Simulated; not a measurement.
# F on a Ge(100) slab cut from the Fd-3m phase: a line through an energy map

How does the energy of F on a Ge(100) slab cut from the Fd-3m phase (4 atoms of substrate and one adsorbate in a 1 × 1 cell) vary with position of F5 along the first surface vector, from above Ge4, at position of F5 along the second surface vector, from above Ge4 = 0.125?

Method: DFT PBE+D3(BJ), scalar-relativistic, plane waves, PAW.

4 further runs of the same task are left out: 4 set aside as unsound or not needed.

### Step 1. The structure to begin with

Symmetry: Pm, No. 6, monoclinic system. Conventional cell: a = 4.030 Å, b = 4.030 Å, c = 21.742 Å, α = 90.00°, β = 90.00°, γ = 90.00°. Ge (site symmetry m) is surrounded by 2 Ge at 2.47 Å. Ge (site symmetry m) is surrounded by 4 Ge at 2.47 to 2.51 Å. Ge (site symmetry m) has 2 Ge at 2.47 Å and 1 F at 3.44 Å as nearest neighbours. F (site symmetry m) has 1 Ge at 3.44 Å as nearest neighbours.

As a file:

```cif
data_structure
_symmetry_space_group_name_H-M 'P 1'
_symmetry_Int_Tables_number 1
_cell_length_a 4.0304
_cell_length_b 4.0304
_cell_length_c 21.7417
_cell_angle_alpha 90.000
_cell_angle_beta 90.000
_cell_angle_gamma 90.000
_cell_volume 353.17
loop_
_atom_site_label
_atom_site_type_symbol
_atom_site_fract_x
_atom_site_fract_y
_atom_site_fract_z
_atom_site_occupancy
Ge1 Ge 0.00000 0.50000 0.18398 1
Ge2 Ge 0.00000 0.00000 0.24952 1
Ge3 Ge 0.50000 0.00000 0.31819 1
Ge4 Ge 0.50000 0.50000 0.38367 1
F1 F 0.50000 0.62500 0.54005 1
```

This is the geometry of the first run shown, built on a cell relaxed beforehand with the same method.

### Step 2. The scan

Atoms count from 1 in the order of the input.

F is moved over the surface cell at a fixed height above a rigid substrate; the origin of the map has the adsorbate above Ge4; the height is held at 3.40 Å.

The axes are (1) position of F5 along the first surface vector, from above Ge4: 8 values from 0.000 to 0.875, periodic; (2) position of F5 along the second surface vector, from above Ge4: 8 values from 0.000 to 0.875, periodic.

Nothing else is relaxed. Points are written as (first, second).

The two vectors of the plane (Å): (4.030, 0.000, 0.000); (0.000, 4.030, 0.000).

### Step 3. The run at (0/8, 1/8) of the map's two axes

The cell repeats along c, and a dipole correction in the vacuum removes the field between the copies.

input.yaml

```yaml
crystal:
  lattice:
    - [4.0303587917, 0.0, 0.0]
    - [0.0, 4.0303587917, 0.0]
    - [0.0, 0.0, 21.7416627734]
  atoms:
    - { symbol: Ge, position: [0.0, 0.5, 0.1839785688] }
    - { symbol: Ge, position: [0.0, 0.0, 0.2495184969] }
    - { symbol: Ge, position: [0.5, 0.0, 0.3181867399] }
    - { symbol: Ge, position: [0.5, 0.5, 0.3836717946] }
    - { symbol: F, position: [0.5, 0.625, 0.540053578] }
basis:
  ecutwfc: 420
kpoints:
  mp_grid: { grid: [7, 7, 1] }
hamiltonian:
  xc: pbe
  pseudopotentials: { kind: paw, paw: { folder: soft_1 } }
  dispersion: d3bj
scf:
  occupations: { method: gaussian, width: 0.1 }
output:
  forces: true
  eigenvalues: true
efield:
  axis: 3
  dipole_correction: true
  ramp_width: 0.04
```

Launch:

```
> dft run input.yaml --threads 1 --pin off --max-ram 3072MiB --backend cpu --events-out ev --progress --plain --runs-dir out
```

Output, cut to the lines that bear on the results:

```text
Warning: RAYON_NUM_THREADS=1 ignored (pool sized by the plan → 1); use --threads N
[...]
Pseudopotentials: kind: paw
Pseudopotential: Ge, paw, valence charge 14, recommended cutoff 420 eV (normal), <dir>
Pseudopotential: F, paw, valence charge 7, recommended cutoff 420 eV (normal), <dir>
Functional definition: PBE
[...]
Crystal: 5 atoms, lattice volume = 353.167 Å³
Basis set: ecut = 420 eV, 6937 PW (Γ), exchange–correlation on 54×54×300 points (8 copies of the dense FFT grid, shifted against one another)
Bands: 38, of which v1, the nominal top of the filled ones, is band 32 counted from 1 (31 counted from 0)
Symmetry: 2 space group operations
Space group: Pm (ITA 6), of the structure as read, at distance tolerance 7.1e-5 Å
k-points: 16 of 49 (time reversal used)
[...]
SCF iter   1: F=—  HF=-17987.500956 eV  |F-HF|=—  |Δ(HF+E_count)|=         —  Δρ=4.37e-2  dr2=1.90e1  ethr=3.10e-3  p=-0.000 e·Å  D=-6.64e-8 V/Å  ΔV_dip=0.00 eV  dr2_dipole=7.62e0  V_vac-E_F(+/−)=6.20/6.20 eV  ⟨swp⟩=7.2  Hψ=2628  notcnv=0
[...]
iteration 32: the SCF's residuals had fallen too slowly under its mixing. It goes on by minimising its free energy, and can end on another state than longer mixing would; under `scf.algorithm: density_mixing` no SCF does so, but by `scf.convergence.dm_fallback`
[...]
SCF iter  40: F=-17983.061068 eV  HF=-17983.061068 eV  |F-HF|=2.21e-9  |Δ(HF+E_count)|=  3.64e-12  Δρ=6.90e-7  dr2=1.33e-9  ethr=2.13e-12  p=-0.505 e·Å  D=-2.59e-1 V/Å  ΔV_dip=5.63 eV  dr2_dipole=4.39e-12  V_vac-E_F(+/−)=10.50/4.87 eV  ⟨swp⟩=1.9  Hψ=2157  notcnv=0
[...]
SCF converged after 40 iterations
Free energy (F): -17983.061068 eV
[...]
E sigma→0 (E₀):  -17983.026511 eV
Entropy (-TS):   -0.069115 eV (-13.823 meV/atom)
Fermi energy:    -3.417689 eV
Dipole field:    D = -0.258734 V/Å  (p = -0.504977 e·Å, saw-weighted, corrected)
Work function:   Φ+ = 10.4976 eV   Φ− = 4.8723 eV
Levels:          The Fermi level and band energies are counted from a zero that moves with the ramp; work functions are not
[...]
--- Forces (eV/Å), atoms counted from 1 ---
  atom   1  Ge     0.00000000     0.00986360    -0.09080180
  atom   2  Ge     0.00000000     0.00811407     0.10489914
  atom   3  Ge     0.00000000    -0.03015151     0.07449377
  atom   4  Ge     0.00000000     0.08811962     0.70109908
  atom   5  F      0.00000000    -0.07593183    -0.78967206
[...]
--- Band table (eV; the first three rows and the last of 16) ---
[...]
```

It took 79 s on 1 thread of Intel Xeon Platinum 8559C (Emerald Rapids), shared host; peak memory 0.78 GiB.

Read from this run: work function 10.50 eV (top face), 4.87 eV (bottom face); dipole along +c -0.505 e·Å per cell.

### Step 4. Grid point (1/8, 1/8) of the map's two axes

input.yaml, as its differences from that of step 3:

```diff
@@ -10,3 +10,3 @@
     - { symbol: Ge, position: [0.5, 0.5, 0.3836717946] }
-    - { symbol: F, position: [0.5, 0.625, 0.540053578] }
+    - { symbol: F, position: [0.625, 0.625, 0.540053578] }
 basis:
```

Launch:

```
> dft run input.yaml --threads 1 --pin off --max-ram 3072MiB --backend cpu --events-out ev --progress --plain --runs-dir out
```

Output, cut to the lines that bear on the results:

```text
Warning: RAYON_NUM_THREADS=1 ignored (pool sized by the plan → 1); use --threads N
[...]
[... 4 set-up lines as earlier in the session ...]
[...]
Crystal: 5 atoms, lattice volume = 353.167 Å³
Basis set: ecut = 420 eV, 6937 PW (Γ), exchange–correlation on 54×54×300 points (8 copies of the dense FFT grid, shifted against one another)
Bands: 38, of which v1, the nominal top of the filled ones, is band 32 counted from 1 (31 counted from 0)
Symmetry: 1 space group operations
Space group: P1 (ITA 1), of the structure as read, at distance tolerance 7.1e-5 Å
k-points: 25 of 49 (time reversal used)
[...]
SCF iter  41: F=-17983.047332 eV  HF=-17983.047332 eV  |F-HF|=7.35e-10  |Δ(HF+E_count)|=  3.64e-12  Δρ=7.45e-7  dr2=8.62e-10  ethr=1.36e-12  p=-0.505 e·Å  D=-2.59e-1 V/Å  ΔV_dip=5.63 eV  dr2_dipole=2.55e-15  V_vac-E_F(+/−)=10.50/4.87 eV  ⟨swp⟩=1.8  Hψ=3118  notcnv=0
[...]
SCF converged after 41 iterations
Free energy (F): -17983.047332 eV
[...]
E sigma→0 (E₀):  -17983.012255 eV
Entropy (-TS):   -0.070153 eV (-14.031 meV/atom)
Fermi energy:    -3.420187 eV
Dipole field:    D = -0.258853 V/Å  (p = -0.505211 e·Å, saw-weighted, corrected)
Work function:   Φ+ = 10.5016 eV   Φ− = 4.8737 eV
Levels:          The Fermi level and band energies are counted from a zero that moves with the ramp; work functions are not
[...]
--- Forces (eV/Å), atoms counted from 1 ---
  atom   1  Ge     0.00189093     0.00910631    -0.08726361
  atom   2  Ge     0.00384225     0.00756667     0.10091469
  atom   3  Ge     0.03524556    -0.02800394     0.06209065
  atom   4  Ge     0.01051709     0.08220648     0.68050754
  atom   5  F     -0.05148211    -0.07086160    -0.75624259
[...]
--- Band table (eV; the first three rows and the last of 25) ---
[...]
```

It took 2.1 min on 1 thread of Intel Xeon Platinum 8559C (Emerald Rapids), shared host; peak memory 0.95 GiB.

Read from this run: work function 10.50 eV (top face), 4.87 eV (bottom face); dipole along +c -0.505 e·Å per cell.

### Step 5. Point (2/8, 1/8) of the map's two axes

input.yaml, as its differences from that of step 4:

```diff
@@ -10,3 +10,3 @@
     - { symbol: Ge, position: [0.5, 0.5, 0.3836717946] }
-    - { symbol: F, position: [0.625, 0.625, 0.540053578] }
+    - { symbol: F, position: [0.75, 0.625, 0.540053578] }
 basis:
```

Launch:

```
> dft run input.yaml --threads 1 --pin off --max-ram 3072MiB --backend cpu --events-out ev --progress --plain --runs-dir out
```

Output, cut to the lines that bear on the results:

```text
Warning: RAYON_NUM_THREADS=1 ignored (pool sized by the plan → 1); use --threads N
[...]
[... 4 set-up lines as earlier in the session ...]
[...]
Crystal: 5 atoms, lattice volume = 353.167 Å³
Basis set: ecut = 420 eV, 6937 PW (Γ), exchange–correlation on 54×54×300 points (8 copies of the dense FFT grid, shifted against one another)
Bands: 38, of which v1, the nominal top of the filled ones, is band 32 counted from 1 (31 counted from 0)
[... 2 set-up lines as earlier in the session ...]
k-points: 25 of 49 (time reversal used)
[...]
SCF iter  23: F=-17983.014567 eV  HF=-17983.014566 eV  |F-HF|=8.58e-8  |Δ(HF+E_count)|=   1.22e-7  Δρ=4.45e-6  dr2=7.53e-8  ethr=1.59e-10  p=-0.506 e·Å  D=-2.59e-1 V/Å  ΔV_dip=5.63 eV  dr2_dipole=3.34e-11  V_vac-E_F(+/−)=10.51/4.88 eV  ⟨swp⟩=10.2  Hψ=4850  notcnv=0
[...]
SCF converged after 23 iterations
Free energy (F): -17983.014567 eV
[...]
E sigma→0 (E₀):  -17982.978395 eV
Entropy (-TS):   -0.072343 eV (-14.469 meV/atom)
Fermi energy:    -3.426319 eV
Dipole field:    D = -0.259155 V/Å  (p = -0.505800 e·Å, saw-weighted, corrected)
Work function:   Φ+ = 10.5113 eV   Φ− = 4.8768 eV
Levels:          The Fermi level and band energies are counted from a zero that moves with the ramp; work functions are not
[...]
--- Forces (eV/Å), atoms counted from 1 ---
  atom   1  Ge     0.00131132     0.00721987    -0.07863284
  atom   2  Ge     0.00599697     0.00630105     0.09078188
  atom   3  Ge     0.04943144    -0.02293444     0.03277823
  atom   4  Ge     0.01494128     0.06833123     0.63263723
  atom   5  F     -0.07169284    -0.05890028    -0.67756899
[...]
--- Band table (eV; the first three rows and the last of 25) ---
[...]
```

Run time: 21 s. Hardware: 1 thread of Intel Xeon Platinum 8559C (Emerald Rapids), shared host; peak memory 0.62 GiB.

Read from this run: work function 10.51 eV (top face), 4.88 eV (bottom face); dipole along +c -0.506 e·Å per cell.

### Step 6. The run at (3/8, 1/8) of the map's two axes

input.yaml, as its differences from that of step 5:

```diff
@@ -10,3 +10,3 @@
     - { symbol: Ge, position: [0.5, 0.5, 0.3836717946] }
-    - { symbol: F, position: [0.75, 0.625, 0.540053578] }
+    - { symbol: F, position: [0.875, 0.625, 0.540053578] }
 basis:
```

Launch:

```
> dft run input.yaml --threads 1 --pin off --max-ram 3072MiB --backend cpu --events-out ev --progress --plain --runs-dir out
```

Output, cut to the lines that bear on the results:

```text
Warning: RAYON_NUM_THREADS=1 ignored (pool sized by the plan → 1); use --threads N
[...]
[... 4 set-up lines as earlier in the session ...]
[...]
Crystal: 5 atoms, lattice volume = 353.167 Å³
Basis set: ecut = 420 eV, 6937 PW (Γ), exchange–correlation on 54×54×300 points (8 copies of the dense FFT grid, shifted against one another)
Bands: 38, of which v1, the nominal top of the filled ones, is band 32 counted from 1 (31 counted from 0)
[... 2 set-up lines as earlier in the session ...]
k-points: 25 of 49 (time reversal used)
[...]
SCF iter  22: F=-17982.982251 eV  HF=-17982.982251 eV  |F-HF|=3.20e-8  |Δ(HF+E_count)|=   1.68e-7  Δρ=4.53e-6  dr2=2.69e-8  ethr=1.59e-10  p=-0.506 e·Å  D=-2.59e-1 V/Å  ΔV_dip=5.64 eV  dr2_dipole=3.01e-10  V_vac-E_F(+/−)=10.52/4.88 eV  ⟨swp⟩=10.0  Hψ=4578  notcnv=0
[...]
SCF converged after 22 iterations
Free energy (F): -17982.982251 eV
[...]
E sigma→0 (E₀):  -17982.945275 eV
Entropy (-TS):   -0.073952 eV (-14.790 meV/atom)
Fermi energy:    -3.432959 eV
Dipole field:    D = -0.259483 V/Å  (p = -0.506440 e·Å, saw-weighted, corrected)
Work function:   Φ+ = 10.5217 eV   Φ− = 4.8801 eV
Levels:          The Fermi level and band energies are counted from a zero that moves with the ramp; work functions are not
[...]
--- Forces (eV/Å), atoms counted from 1 ---
  atom   1  Ge    -0.00021838     0.00522447    -0.06986244
  atom   2  Ge     0.00468877     0.00511234     0.07990479
  atom   3  Ge     0.03476274    -0.01797518     0.00410156
  atom   4  Ge     0.01087227     0.05491677     0.58738705
  atom   5  F     -0.05010790    -0.04726004    -0.60154009
[...]
--- Band table (eV; the first three rows and the last of 25) ---
[...]
```

It took 20 s on 1 thread of Intel Xeon Platinum 8559C (Emerald Rapids), shared host; peak memory 0.59 GiB.

From the log: work function 10.52 eV (top face), 4.88 eV (bottom face); dipole along +c -0.506 e·Å per cell.

### Step 7. Grid point (4/8, 1/8) of the map's two axes

input.yaml, as its differences from that of step 6:

```diff
@@ -10,3 +10,3 @@
     - { symbol: Ge, position: [0.5, 0.5, 0.3836717946] }
-    - { symbol: F, position: [0.875, 0.625, 0.540053578] }
+    - { symbol: F, position: [1.0, 0.625, 0.540053578] }
 basis:
```

Launch:

```
> dft run input.yaml --threads 1 --pin off --max-ram 3072MiB --backend cpu --events-out ev --progress --plain --runs-dir out
```

Output, cut to the lines that bear on the results:

```text
Warning: RAYON_NUM_THREADS=1 ignored (pool sized by the plan → 1); use --threads N
[...]
[... 4 set-up lines as earlier in the session ...]
[...]
Crystal: 5 atoms, lattice volume = 353.167 Å³
Basis set: ecut = 420 eV, 6937 PW (Γ), exchange–correlation on 54×54×300 points (8 copies of the dense FFT grid, shifted against one another)
Bands: 38, of which v1, the nominal top of the filled ones, is band 32 counted from 1 (31 counted from 0)
[... 2 set-up lines as earlier in the session ...]
k-points: 16 of 49 (time reversal used)
[...]
SCF iter  23: F=-17982.968962 eV  HF=-17982.968962 eV  |F-HF|=1.65e-8  |Δ(HF+E_count)|=   4.18e-9  Δρ=7.44e-6  dr2=4.84e-8  ethr=1.59e-10  p=-0.507 e·Å  D=-2.60e-1 V/Å  ΔV_dip=5.64 eV  dr2_dipole=1.71e-9  V_vac-E_F(+/−)=10.53/4.88 eV  ⟨swp⟩=3.3  Hψ=1923  notcnv=0
[...]
SCF converged after 23 iterations
Free energy (F): -17982.968962 eV
[...]
E sigma→0 (E₀):  -17982.931755 eV
Entropy (-TS):   -0.074414 eV (-14.883 meV/atom)
Fermi energy:    -3.435775 eV
Dipole field:    D = -0.259540 V/Å  (p = -0.506551 e·Å, saw-weighted, corrected)
Work function:   Φ+ = 10.5253 eV   Φ− = 4.8825 eV
Levels:          The Fermi level and band energies are counted from a zero that moves with the ramp; work functions are not
[...]
--- Forces (eV/Å), atoms counted from 1 ---
  atom   1  Ge     0.00000000     0.00435201    -0.06614443
  atom   2  Ge     0.00000000     0.00464966     0.07506432
  atom   3  Ge     0.00000000    -0.01596873    -0.00758192
  atom   4  Ge     0.00000000     0.04947433     0.56926272
  atom   5  F      0.00000000    -0.04248766    -0.57058668
[...]
--- Band table (eV; the first three rows and the last of 16) ---
[...]
```

Run time: 14 s. Hardware: 1 thread of Intel Xeon Platinum 8559C (Emerald Rapids), shared host; peak memory 0.56 GiB.

From the log: work function 10.53 eV (top face), 4.88 eV (bottom face); dipole along +c -0.507 e·Å per cell.

### Step 8. The line in numbers

| position of F5 along the first surface vector, from above Ge4 | step | energy (meV) | slope (meV per unit fraction) |
| --- | --- | --- | --- |
| 0.000 | 3 | 0 | 0 |
| 0.125 | 4 | 14 | 208 |
| 0.250 | 5 | 46 | 289 |
| 0.375 | 6 | 79 | 202 |
| 0.500 | 7 | 92 | 0 |
| 0.625 | – | 79 | −202 |
| 0.750 | – | 46 | −289 |
| 0.875 | – | 14 | −208 |

Energies count from the lowest point of the line. Rows without a step come from runs not printed here or follow by symmetry. Slopes come from the forces (and the stress, where the cell changes), not from differences of energies.

In words: The lowest point of the line is at 0.000. The highest point computed, at 0.500, lies 92 meV above the lowest. This is one cut through a surface in two coordinates; the map's lowest point lies off it. The host is rigid and the atom is kept to this plane, so wells and barriers of the map are not those of diffusion. The final runs have no spin polarisation, so no magnetic state was tried and one may lie lower.
